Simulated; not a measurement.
# GeP2H+ (triplet): correlated methods under varied settings

What do other methods and options give for GeP2H+ (triplet) at this geometry, and how long do they take?

Computed with an electronic-structure code, Gaussian basis. Level: the settings change from run to run.

25 further runs of the same task are left out: 12 that didn't finish, 13 set aside as unsound or not needed. Runs told in other sessions of the task aren't counted.

**1. The system**

The geometry is a PBE0/def2-TZVP stationary point (not a proven minimum) of the parent state, kept for this charge and spin. No spin-orbit coupling is included. The filled d shell of Ge may be among the frozen orbitals whatever the setting's name suggests.

4 atoms, charge 1, spin multiplicity 3.

Atoms are counted from 1 here; the program's logs count them from 0.

Bond lengths: P1–Ge2 2.188 Å, P1–H4 1.424 Å, Ge2–P3 2.289 Å. Angles: Ge2–P1–H4 96.8°, P1–Ge2–P3 109.9°.

**2. CASSCF(6,6)/STO-3G**

The input, in.yaml:

```yaml
crystal:
  periodic: [false, false, false]
  atoms:
    - {symbol: P, position_ang: [0.000000, -0.744588, 1.759041]}
    - {symbol: Ge, position_ang: [0.000000, 0.588281, 0.024091]}
    - {symbol: P, position_ang: [0.000000, -0.643960, -1.905161]}
    - {symbol: H, position_ang: [0.000000, 0.273623, 2.754085]}
basis:
  gaussian: {orbitals: STO-3G}
total_charge: 1
magnetization: {spin_polarized: false, initial_magnetization: 2}
correlation: {active_space: {window: {electrons: 6, orbitals: 6}}}
output: {forces: true}
```

On the command line:

```
$ dft run in.yaml --threads 1 --pin off --events-out ev --progress --plain --max-ram 2393MiB
```

Standard output:

```text
Functional definition: HF
  name "HF"
  cite "Fock, Z. Phys. 61, 126 (1930) doi:10.1007/BF01340294"
  parent pbe
  exchange = exact_x
  correlation = 0
377 factors; integrals over basis functions are off by at most 2.2e-5 eV
mean field evaluation 1: about -74172.6180 eV, gradient 1.4e1 eV
mean field evaluation 2: about -74172.6369 eV, gradient 1.4e1 eV
mean field evaluation 4: about -74174.0456 eV, gradient 3.2e0 eV
mean field evaluation 8: about -74174.6687 eV, gradient 1.7e0 eV
mean field evaluation 16: about -74174.9044 eV, gradient 1.9e-6 eV
mean field evaluation 32: about -74174.9126 eV, gradient 4.3e-3 eV
mean field evaluation 64: about -74174.1986 eV, gradient 3.2e0 eV
mean field evaluation 96: about -74174.6973 eV, gradient 1.4e0 eV
mean field evaluation 128: about -74174.0953 eV, gradient 7.8e-6 eV
mean field evaluation 160: about -74174.9044 eV, gradient 2.1e-3 eV
mean field -74175.15047385 eV, -2725.8865021912 hartree, gradient 1.7e-6 eV, S^2 2.000000; 14 other end points of the search recorded, 0 dependent functions left out
reference -74175.15047385 eV, -2725.8865021912 hartree; 32, 30 occupied and 5, 7 virtual orbitals, 377 factors
state -74177.35093189 eV, -2725.9673675328 hartree
the orbitals are reached from a further start. From the first start the search ends at -74177.04519029 eV, -2725.9561317362 hartree
the calculation of the forces begins
Total energy: -74177.35093189 eV, -2725.9673675328 hartree
Atom 0 at     0.000000    -0.744588     1.759041 Å, force     0.000000     3.198388    -0.272771 eV/Å
Atom 1 at     0.000000     0.588281     0.024091 Å, force     0.000000    -2.825124     0.325688 eV/Å
Atom 2 at     0.000000    -0.643960    -1.905161 Å, force    -0.000000     0.920660     0.152312 eV/Å
Atom 3 at     0.000000     0.273623     2.754085 Å, force    -0.000000    -1.293924    -0.205230 eV/Å
Dipole moment:    -0.000000     0.039182     0.191791 e Å
```

It took 6 s on 1 thread of Intel Xeon Platinum 8488C, shared host.

From the report: 400 determinants; active occupations 1.86, 1.77, 1.01, 1.00, 0.22, 0.14.

**3. MRCISD+Q(relaxed)(2,6)/STO-3G**

Changes to in.yaml since step 2:

```diff
@@ -8,6 +8,6 @@
 basis:
-  gaussian: {orbitals: STO-3G}
+  gaussian: {orbitals: STO-3G, fitting: {mean_field: def2-universal-jkfit}}
 total_charge: 1
 magnetization: {spin_polarized: false, initial_magnetization: 2}
-correlation: {active_space: {window: {electrons: 6, orbitals: 6}}}
-output: {forces: true}
+correlation: {method: fic_mrcisd_q_relaxed, electrons: all, active_space: {window: {electrons: 2, orbitals: 6}}}
+accuracy: high
```

Launched as before.

Standard output, cut to the lines that bear on the results:

```text
Functional definition: HF
  name "HF"
  cite "Fock, Z. Phys. 61, 126 (1930) doi:10.1007/BF01340294"
  parent pbe
[...]
540 factors; integrals over basis functions are off by at most 1.6e-2 eV
[...]
mean field -74175.17446950 eV, -2725.8873840151 hartree, gradient 2.4e-8 eV, S^2 2.000000; 14 other end points of the search recorded, 0 dependent functions left out
reference -74175.17446950 eV, -2725.8873840151 hartree; 32, 30 occupied and 5, 7 virtual orbitals, 540 factors
state -74175.17447877 eV, -2725.8873843559 hartree
contracted CI cycle   1: correlation 0.00000000 eV, 0.0000000000 hartree, residual 1.07e1 eV
contracted CI cycle   2: correlation -2.81913759 eV, -0.1036013954 hartree, residual 3.29e0 eV
contracted CI cycle   3: correlation -3.21047112 eV, -0.1179826375 hartree, residual 1.46e0 eV
contracted CI cycle   4: correlation -3.31791193 eV, -0.1219310146 hartree, residual 1.00e0 eV
contracted CI cycle   5: correlation -3.35522814 eV, -0.1233023597 hartree, residual 5.48e-1 eV
[...]
contracted CI cycle  18: correlation -3.87620549 eV, -0.1424479243 hartree, residual 2.89e-5 eV
contracted CI cycle  19: correlation -3.87620549 eV, -0.1424479243 hartree, residual 1.49e-5 eV
contracted CI cycle  20: correlation -3.87620549 eV, -0.1424479243 hartree, residual 7.42e-6 eV
contracted CI cycle  21: correlation -3.87620549 eV, -0.1424479243 hartree, residual 3.62e-6 eV
state -74174.52748333 eV, -2725.8636077120 hartree; corrected -74179.21490912 eV, -2726.0358674325 hartree
state -74174.93777452 eV, -2725.8786856350 hartree; corrected -74179.89827341 eV, -2726.0609806070 hartree
the orbitals are reached from a further start. From the first start the search ends at -74175.17447877 eV, -2725.8873843559 hartree
WARN: 2 active orbitals are nearly empty or full. The corrections depend on them more than the energy does, and are more stable in an active space without them
WARN: the results are in doubt because another end's mean lies 0.237 eV lower, and its corrected mean 0.604 eV higher
Total energy: -74179.89827341 eV, -2726.0609806070 hartree
In doubt: another end's mean lies 0.237 eV lower, and its corrected mean 0.604 eV higher
```

Run time: 28 s. Hardware: 1 thread of Intel Xeon Platinum 8488C, shared host.

From the report: 16 determinants; active occupations 1.00, 1.00, 0.00, 0.00, 0.00, 0.00. Mind the lines of doubt at the end of the log.

**4. MP2 on UHF/STO-3G**

The input, in.yaml:

```yaml
crystal:
  periodic: [false, false, false]
  atoms:
    - {symbol: P, position_ang: [0.000000, -0.744588, 1.759041]}
    - {symbol: Ge, position_ang: [0.000000, 0.588281, 0.024091]}
    - {symbol: P, position_ang: [0.000000, -0.643960, -1.905161]}
    - {symbol: H, position_ang: [0.000000, 0.273623, 2.754085]}
basis:
  gaussian: {orbitals: STO-3G}
total_charge: 1
magnetization: {spin_polarized: true, initial_magnetization: 2}
correlation: {method: mp2, electrons: outside_noble_gas}
```

Same command.

Standard output, cut to the lines that bear on the results:

```text
Functional definition: HF
  name "HF"
  cite "Fock, Z. Phys. 61, 126 (1930) doi:10.1007/BF01340294"
  parent pbe
[...]
377 factors; integrals over basis functions are off by at most 2.2e-5 eV
[...]
mean field -74176.43605682 eV, -2725.9337464939 hartree, gradient 1.5e-6 eV, S^2 2.983768; 14 other end points of the search recorded, 0 dependent functions left out
24 core orbitals not correlated, not the lowest: weight in the atoms' cores, before any rotation towards them, 0.885 or more for the frozen orbitals, at most 0.104 for the correlated occupied ones
reference -74176.43605682 eV, -2725.9337464939 hartree; 8, 6 occupied and 5, 7 virtual orbitals, 377 factors
second order -1.60353817 eV of doubles, -0.00000000 eV of singles
Total energy: -74178.03959499 eV, -2725.9926754347 hartree
```

Run time: 3.2 s. Hardware: 1 thread of Intel Xeon Platinum 8488C, shared host.

From the report: ⟨S²⟩ of the determinant 2.984 (pure triplet: 2.00). The determinant of MP2 (⟨S²⟩ 2.98) is far from a pure spin state, so its energy mixes those of several spin states; that is harmless only where they are near-degenerate.

**5. CCSDT(Q)/B/STO-3G**

Changes to in.yaml since step 4:

```diff
@@ -11,2 +11,3 @@
 magnetization: {spin_polarized: true, initial_magnetization: 2}
-correlation: {method: mp2, electrons: outside_noble_gas}
+hamiltonian: {xc: {name: PBE}, pseudopotentials: {relativity: scalar}}
+correlation: {method: ccsdt_q_b, electrons: outside_noble_gas, diis_vectors: 1}
```

Launched as before.

Standard output, cut to the lines that bear on the results:

```text
Functional definition: PBE
  name "PBE"
  cite "Perdew, Burke & Ernzerhof, Phys. Rev. Lett. 77, 3865 (1996) doi:10.1103/PhysRevLett.77.3865"
  parent pbe
[...]
567 factors; integrals over basis functions are off by at most 5.2e-8 eV
[...]
mean field -74713.43087175 eV, -2745.6679419543 hartree, gradient 2.4e-6 eV, S^2 2.054703; 10 other end points of the search recorded, 0 dependent functions left out
24 core orbitals not correlated, not the lowest: weight in the atoms' cores, before any rotation towards them, 0.561 or more for the frozen orbitals, at most 0.383 for the correlated occupied ones
reference -74663.43167748 eV, -2743.8305054556 hartree; 8, 6 occupied and 5, 7 virtual orbitals, 567 factors
second order -4.19321529 eV of doubles, -0.49164732 eV of singles
cycle   1  -4.44234526 eV  change   -2.5e-1 eV  update   1.3e-1
[...]
cycle 171  -5.40268998 eV  change    2.4e-7 eV  update   5.8e-7
perturbative correction -0.06516756 eV, -0.0023948635 hartree
WARN: these amplitudes may be one of several solutions (largest doubles amplitude 0.25, level shift 1.55 eV)
Total energy: -74668.89953501 eV, -2744.0314455137 hartree
Relativity: scalar
```

It took 17 s on 1 thread of Intel Xeon Platinum 8488C, shared host.

From the report: ⟨S²⟩ of the determinant 2.055 (pure triplet: 2.00); correlation -5.4679 eV; T1 0.066; largest double amplitude 0.25. The orbitals are Kohn-Sham ones, so correlation energy and T1 don't compare with those on Hartree-Fock orbitals. The report flags that the cluster equations may have other roots.

**6. HF (ROHF)/cc-pVDZ**

The input, in.yaml:

```yaml
crystal:
  periodic: [false, false, false]
  atoms:
    - {symbol: P, position_ang: [0.000000, -0.744588, 1.759041]}
    - {symbol: Ge, position_ang: [0.000000, 0.588281, 0.024091]}
    - {symbol: P, position_ang: [0.000000, -0.643960, -1.905161]}
    - {symbol: H, position_ang: [0.000000, 0.273623, 2.754085]}
basis:
  gaussian: {orbitals: cc-pVDZ}
total_charge: 1
magnetization: {spin_polarized: false, initial_magnetization: 2}
hamiltonian: {xc: hf}
output: {forces: true, orbitals: {seedname: orbitals}}
```

Launched as before.

Standard output, cut to the lines that bear on the results:

```text
Functional definition: HF
  name "HF"
  cite "Fock, Z. Phys. 61, 126 (1930) doi:10.1007/BF01340294"
  parent pbe
[...]
759 factors; integrals over basis functions are off by at most 8.3e-4 eV
[...]
mean field -75022.60189095 eV, -2757.0297673465 hartree, gradient 2.3e-6 eV, S^2 2.000000; 6 other end points of the search recorded, 0 dependent functions left out
[...]
reference -75022.60189095 eV, -2757.0297673465 hartree; 32, 30 occupied and 36, 38 virtual orbitals, 759 factors
Total energy: -75022.60189095 eV, -2757.0297673465 hartree
Atom 0 at     0.000000    -0.744588     1.759041 Å, force     0.000000    -1.259192     2.248569 eV/Å
Atom 1 at     0.000000     0.588281     0.024091 Å, force    -0.000000     0.680760    -2.466162 eV/Å
Atom 2 at     0.000000    -0.643960    -1.905161 Å, force    -0.000000     0.599422     0.362758 eV/Å
Atom 3 at     0.000000     0.273623     2.754085 Å, force     0.000000    -0.020991    -0.145164 eV/Å
Dipole moment:     0.000000    -0.035531     0.041052 e Å
```

It took 12 s on 1 thread of Intel Xeon Platinum 8488C, shared host.

**7. CISD/6-31G**

Changes to in.yaml since step 6:

```diff
@@ -8,6 +8,6 @@
 basis:
-  gaussian: {orbitals: cc-pVDZ}
+  gaussian: {orbitals: 6-31G}
 total_charge: 1
 magnetization: {spin_polarized: false, initial_magnetization: 2}
-hamiltonian: {xc: hf}
-output: {forces: true, orbitals: {seedname: orbitals}}
+correlation: {active_space: {ras: {orbitals: [11, 2, 25], electrons: 24, max_holes: 2, max_particles: 2}, fixed_orbitals: true}}
+output: {forces: true}
```

Same command.

Standard output, cut to the lines that bear on the results:

```text
Functional definition: HF
  name "HF"
  cite "Fock, Z. Phys. 61, 126 (1930) doi:10.1007/BF01340294"
  parent pbe
[...]
562 factors; integrals over basis functions are off by at most 2.5e-4 eV
[...]
mean field -75011.53806448 eV, -2756.6231792230 hartree, gradient 2.6e-6 eV, S^2 2.000000; 12 other end points of the search recorded, 0 dependent functions left out
reference -75011.53806448 eV, -2756.6231792230 hartree; 32, 30 occupied and 25, 27 virtual orbitals, 562 factors
state -75019.34343991 eV, -2756.9100214793 hartree
[...]
Total energy: -75019.34343991 eV, -2756.9100214793 hartree
Atom 0 at     0.000000    -0.744588     1.759041 Å, force    -0.000000     0.809122     0.020949 eV/Å
Atom 1 at     0.000000     0.588281     0.024091 Å, force    -0.000000    -0.568644     0.713457 eV/Å
Atom 2 at     0.000000    -0.643960    -1.905161 Å, force     0.000000    -0.179212    -1.502984 eV/Å
Atom 3 at     0.000000     0.273623     2.754085 Å, force     0.000000    -0.061266     0.768578 eV/Å
Dipole moment:     0.000000     0.233976    -0.048975 e Å
```

Run time: 71 s. Hardware: 1 thread of Intel Xeon Platinum 8488C, shared host.

From the report: 321,848 determinants.

**8. CCSD on ROHF/cc-pVDZ**

Changes to in.yaml since step 7:

```diff
@@ -8,6 +8,5 @@
 basis:
-  gaussian: {orbitals: 6-31G}
+  gaussian: {orbitals: cc-pVDZ}
 total_charge: 1
 magnetization: {spin_polarized: false, initial_magnetization: 2}
-correlation: {active_space: {ras: {orbitals: [11, 2, 25], electrons: 24, max_holes: 2, max_particles: 2}, fixed_orbitals: true}}
-output: {forces: true}
+correlation: {method: ccsd, electrons: valence}
```

The command is unchanged.

Standard output, cut to the lines that bear on the results:

```text
Functional definition: HF
  name "HF"
  cite "Fock, Z. Phys. 61, 126 (1930) doi:10.1007/BF01340294"
  parent pbe
[...]
759 factors; integrals over basis functions are off by at most 8.3e-4 eV
[...]
mean field -75022.60189095 eV, -2757.0297673465 hartree, gradient 1.7e-6 eV, S^2 2.000000; 17 other end points of the search recorded, 0 dependent functions left out
[...]
determinant -75022.60189095 eV, -2757.0297673465 hartree, with singles and doubles -75031.52769516 eV, -2757.3577846011 hartree
determinant -75022.53467700 eV, -2757.0272972792 hartree, with singles and doubles -75031.83769848 eV, -2757.3691770128 hartree
determinant -75022.36823741 eV, -2757.0211807373 hartree, with singles and doubles -75031.43621036 eV, -2757.3544225965 hartree
determinant -75022.03314924 eV, -2757.0088664739 hartree, with singles and doubles -75031.33694506 eV, -2757.3507746641 hartree
[...]
determinant -75022.03314924 eV, -2757.0088664739 hartree, with singles and doubles -75031.45948651 eV, -2757.3552779793 hartree
determinant -75022.31465063 eV, -2757.0192114593 hartree, with singles and doubles -75031.51551519 eV, -2757.3573369955 hartree
determinant -75022.31465063 eV, -2757.0192114593 hartree, with singles and doubles -75031.53604501 eV, -2757.3580914525 hartree
unrestricted determinant -75023.78177502 eV, -2757.0731272862 hartree, S^2 2.9326
19 core orbitals not correlated: weight in the atoms' cores, before any rotation towards them, 1.000 or more for the frozen orbitals, at most 0.000 for the correlated occupied ones
reference -75022.53467700 eV, -2757.0272972792 hartree; 13, 11 occupied and 36, 38 virtual orbitals, 759 factors
second order -8.09937448 eV of doubles, -0.09209935 eV of singles
cycle   1  -9.32511221 eV  change   -1.8e-6 eV  update   3.9e-6
WARN: the results are in doubt because among natural orbitals full CI differs from the method by -0.097 eV
Total energy: -75031.85978921 eV, -2757.3699888322 hartree
In doubt: among natural orbitals full CI differs from the method by -0.097 eV
```

Wall time 84 s (1 thread of Intel Xeon Platinum 8488C, shared host).

From the report: correlation -9.3251 eV; T1 0.045; largest double amplitude 0.14. Mind the lines of doubt at the end of the log.

**9. All runs side by side**

 † marks a result that the program doubts.

```
                                                level         correlated  functions  energy (eV)   time
                                   CASSCF(6,6)/STO-3G                            37  -74177.3509    6 s
                      MRCISD+Q(relaxed)(2,6)/STO-3G †                all         37  -74179.8983   28 s
                                    MP2 on UHF/STO-3G  outside noble gas         37  -74178.0396  3.2 s
CCSDT(Q)/B/STO-3G (on PBE orbitals, relativity set) †  outside noble gas         37  -74668.8995   17 s
                                    HF (ROHF)/cc-pVDZ                            68  -75022.6019   12 s
                                           CISD/6-31G            valence         57  -75019.3434   71 s
                               CCSD on ROHF/cc-pVDZ †            valence         68  -75031.8598   84 s
```

**10. Outcome**

```
quantity                         value
    runs                             7
quickest      MP2 on UHF/STO-3G, 3.2 s
 slowest  CCSD on ROHF/cc-pVDZ †, 84 s
```

What this shows: Total energies in different bases, with other cores or another treatment of relativity can't be set against each other. «valence» and «outside noble gas» are the program's key words; the logs give how many orbitals each freezes, and for Ga to Kr the 3d shell needn't follow the word's plain sense. CCSD on ROHF/cc-pVDZ † took 26 times as long as MP2 on UHF/STO-3G; the jobs differ in more than the method.
